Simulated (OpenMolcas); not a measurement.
# Tc⁵⁺ among point charges: CASSCF and CASPT2 levels and susceptibility, part 2 of 2

How does a field of 8 point charges split the states of Tc⁵⁺, and what χT follows?

OpenMolcas 26.06; ANO-RCC-VTZP, DKH2, active space 2 electrons in 5 orbitals (4d), orbitals: per spin and parity. Surroundings: 8 point charges of -1 e arranged as a cube (Oh), 2.25 Å from the ion. Earlier steps stand in the parts before.

### Step 6. CASPT2: IPEA 0.25, imaginary shift 0.1 (closed shells correlated: 4s 4p)

File a.inp:

```
>>> COPY JOB001 $Project.JobIph
&CASPT2
Multistate=10 1 2 3 4 5 6 7 8 9 10
NoMult
Frozen=8 6
IPEA=0.25
Imaginary=0.1
MaxIter=60
WThr=0.0 0.3 0.05
PrWF=0.5
NoMix
>>> COPY JOB002 $Project.JobIph
&CASPT2
Multistate=15 1 2 3 4 5 6 7 8 9 10 11 12 13 14 15
NoMult
Frozen=8 6
IPEA=0.25
Imaginary=0.1
MaxIter=60
WThr=0.0 0.3 0.05
PrWF=0.5
NoMix
```

Started as:

```
$ OMP_NUM_THREADS=1 MOLCAS_MEM=1689 MOLCAS_PROJECT=a pymolcas a.inp > a.log
```

Log:

```text
Orbital specifications:
      -----------------------

      Symmetry species                           1   2
                                                ag  au
      Frozen orbitals                            8   6
      Inactive orbitals                          1   3
      Active orbitals                            5   0
      Secondary orbitals                        22  23
      Deleted orbitals                           0   0
      Number of basis functions                 36  32
Type of calculation                        SS-CASPT2
      Fock operator                              state-specific
      IPEA shift                                 0.25
      Real shift                                 0.00
      Imaginary shift                            0.10
      The input orbitals will be transformed to quasi-canonical
Reference energy:       -4286.5036946992
      E2 (Non-variational):      -0.2631724418
      Shift correction:          -0.0000818422
      E2 (Variational):          -0.2632542840
      Total energy:           -4286.7669489833
      Residual norm:              0.0000003026
      Reference weight:           0.95804
      Contributions to the CASPT2 correlation energy
      Active & Virtual Only:         -0.0047674827
      One Inactive Excited:          -0.0976815256
      Two Inactive Excited:          -0.1607234335
Reference energy:       -4286.4946415574
      E2 (Non-variational):      -0.2658112500
      Shift correction:          -0.0000855576
      E2 (Variational):          -0.2658968076
      Total energy:           -4286.7605383650
      Residual norm:              0.0000004561
      Reference weight:           0.95704
      Contributions to the CASPT2 correlation energy
      Active & Virtual Only:         -0.0052079244
      One Inactive Excited:          -0.0993109798
      Two Inactive Excited:          -0.1612923458
::    CASPT2 Root  1     Total energy:  -4286.76694898
::    CASPT2 Root  2     Total energy:  -4286.76053837
::    CASPT2 Root  3     Total energy:  -4286.76180630
::    CASPT2 Root  4     Total energy:  -4286.76084559
::    CASPT2 Root  5     Total energy:  -4286.75206651
::    CASPT2 Root  6     Total energy:  -4286.75264443
::    CASPT2 Root  7     Total energy:  -4286.75322571
::    CASPT2 Root  8     Total energy:  -4286.70493640
::    CASPT2 Root  9     Total energy:  -4286.70473883
::    CASPT2 Root 10     Total energy:  -4286.70459020
Orbital specifications:
      -----------------------

      Symmetry species                           1   2
                                                ag  au
      Frozen orbitals                            8   6
      Inactive orbitals                          1   3
      Active orbitals                            5   0
      Secondary orbitals                        22  23
      Deleted orbitals                           0   0
      Number of basis functions                 36  32
Type of calculation                        SS-CASPT2
      Fock operator                              state-specific
      IPEA shift                                 0.25
      Real shift                                 0.00
      Imaginary shift                            0.10
      The input orbitals will be transformed to quasi-canonical
Reference energy:       -4286.4413700279
      E2 (Non-variational):      -0.2770741482
      Shift correction:          -0.0001103035
      E2 (Variational):          -0.2771844517
      Total energy:           -4286.7185544795
      Residual norm:              0.0000004691
      Reference weight:           0.95329
      Contributions to the CASPT2 correlation energy
      Active & Virtual Only:         -0.0144144366
      One Inactive Excited:          -0.0961710567
      Two Inactive Excited:          -0.1664886548
Reference energy:       -4286.4413700279
      E2 (Non-variational):      -0.2771561823
      Shift correction:          -0.0001103824
      E2 (Variational):          -0.2772665647
      Total energy:           -4286.7186365925
      Residual norm:              0.0000004678
      Reference weight:           0.95327
      Contributions to the CASPT2 correlation energy
      Active & Virtual Only:         -0.0144144386
      One Inactive Excited:          -0.0961732336
      Two Inactive Excited:          -0.1665685101
::    CASPT2 Root  1     Total energy:  -4286.71855448
::    CASPT2 Root  2     Total energy:  -4286.71863659
::    CASPT2 Root  3     Total energy:  -4286.71395080
::    CASPT2 Root  4     Total energy:  -4286.71349697
::    CASPT2 Root  5     Total energy:  -4286.71396163
::    CASPT2 Root  6     Total energy:  -4286.68877966
::    CASPT2 Root  7     Total energy:  -4286.68493402
::    CASPT2 Root  8     Total energy:  -4286.68634493
::    CASPT2 Root  9     Total energy:  -4286.68632671
::    CASPT2 Root 10     Total energy:  -4286.68116052
::    CASPT2 Root 11     Total energy:  -4286.68116543
::    CASPT2 Root 12     Total energy:  -4286.67967142
::    CASPT2 Root 13     Total energy:  -4286.67988870
::    CASPT2 Root 14     Total energy:  -4286.68022618
::    CASPT2 Root 15     Total energy:  -4286.57373984
```

Time for this run: 2.6 s (1 thread of Arm Neoverse V2, shared host).

SS-CASPT2: lowest energy less the reference's lowest, -0.2633 hartree; reference weights 0.948 to 0.958.

States without spin-orbit coupling:

```
state  degeneracy  E (cm-1)  free-ion L (%)
  3A2           1         0         F (100)
  3T2           3      1292         F (100)
  3T1           3      3139         F (100)
   1E           2     10612          D (93)
  1T2           3     11664          D (98)
  3T1           3     13650         P (100)
  1A1           1     17156         G (100)
  1T1           3     17795         G (100)
   1E           2     18828          G (93)
  1T2           3     19099          G (98)
  1A1           1     42405         S (100)
```

With spin-orbit coupling:

```json
{"E (cm-1)": "0", "Degeneracy": "3", "Label": "T2", "2S+1": "3"}
{"E (cm-1)": "1190", "Degeneracy": "2", "Label": "E", "2S+1": "3"}
{"E (cm-1)": "2310", "Degeneracy": "1", "Label": "A2", "2S+1": "3"}
{"E (cm-1)": "2750", "Degeneracy": "3", "Label": "T1", "2S+1": "3"}
{"E (cm-1)": "2980", "Degeneracy": "3", "Label": "T2", "2S+1": "3"}
{"E (cm-1)": "4790", "Degeneracy": "3", "Label": "T2", "2S+1": "3"}
{"E (cm-1)": "5470", "Degeneracy": "2", "Label": "E", "2S+1": "3"}
{"E (cm-1)": "6020", "Degeneracy": "3", "Label": "T1", "2S+1": "3"}
{"E (cm-1)": "6430", "Degeneracy": "1", "Label": "A1", "2S+1": "3"}
{"E (cm-1)": "11920", "Degeneracy": "2", "Label": "E", "2S+1": "1"}
{"E (cm-1)": "12610", "Degeneracy": "3", "Label": "T2", "2S+1": "1"}
{"E (cm-1)": "13810", "Degeneracy": "1", "Label": "A1", "2S+1": "3"}
{"E (cm-1)": "14680", "Degeneracy": "3", "Label": "T1", "2S+1": "3"}
{"E (cm-1)": "16480", "Degeneracy": "2", "Label": "E", "2S+1": "3"}
{"E (cm-1)": "16790", "Degeneracy": "3", "Label": "T2", "2S+1": "3"}
{"E (cm-1)": "18900", "Degeneracy": "1", "Label": "A1", "2S+1": "1"}
{"E (cm-1)": "19530", "Degeneracy": "3", "Label": "T1", "2S+1": "1"}
{"E (cm-1)": "20590", "Degeneracy": "2", "Label": "E", "2S+1": "1"}
{"E (cm-1)": "20820", "Degeneracy": "3", "Label": "T2", "2S+1": "1"}
{"E (cm-1)": "44310", "Degeneracy": "1", "Label": "A1", "2S+1": "1"}
```

Powder χT (cm³ K/mol): 0.00 at 2 K, 0.00 at 5 K, 0.01 at 10 K, 0.01 at 20 K, 0.03 at 50 K, 0.06 at 100 K, 0.08 at 150 K, 0.11 at 200 K, 0.14 at 250 K, 0.17 at 300 K.

### Step 7. The methods side by side

A. CASSCF
B. SS-CASPT2, IPEA 0.25, imaginary shift 0.1 (closed shells correlated: 4s 4p)

```
method  ground state  first state of that spin (cm-1)  first gap with spin-orbit (cm-1)  χT at 300 K
     A           3A2                         3T2 1987                            1507.9         0.17
     B           3A2                         3T2 1292                            1188.5         0.17
```

### Step 8. Outcome

This closing draws on all 2 parts.

| quantity | value |
| --- | --- |
| method | SS-CASPT2, IPEA 0.25, imaginary shift 0.1 (closed shells correlated: 4s 4p) |
| spin-free ground state | 3A2, 1-fold in its orbital part |
| first state of the same spin within the active space | 3T2 at 1290 cm⁻¹ |
| lowest level | 3-fold T2 |
| next level | 1188.5 cm⁻¹ |
| χT at 300 K | 0.17 cm³ K/mol |
| effective moment at 300 K | 1.16 μB |

Cost by method:

```
                                              method  time of its own steps  time with the reference
                                           A. CASSCF                  4.5 s                    4.5 s
B. SS-CASPT2, IPEA 0.25, imaginary shift 0.1, +4s 4p                  2.6 s                    7.1 s
```

Times are of one thread on a shared host.

What this shows: The spin-free ground state (3A2) comes to 100 % from free-ion F terms and keeps the highest spin of the shell. χT at 300 K is 0.17, against 1.00 cm³ K/mol for the spin alone, so spin-orbit coupling lowers it. CASPT2 does not keep the components of a term degenerate, and the means are used. The field of point charges can differ much from that of real complexes. Point charges carry no covalency, so the field is a model and not that of real ligands.
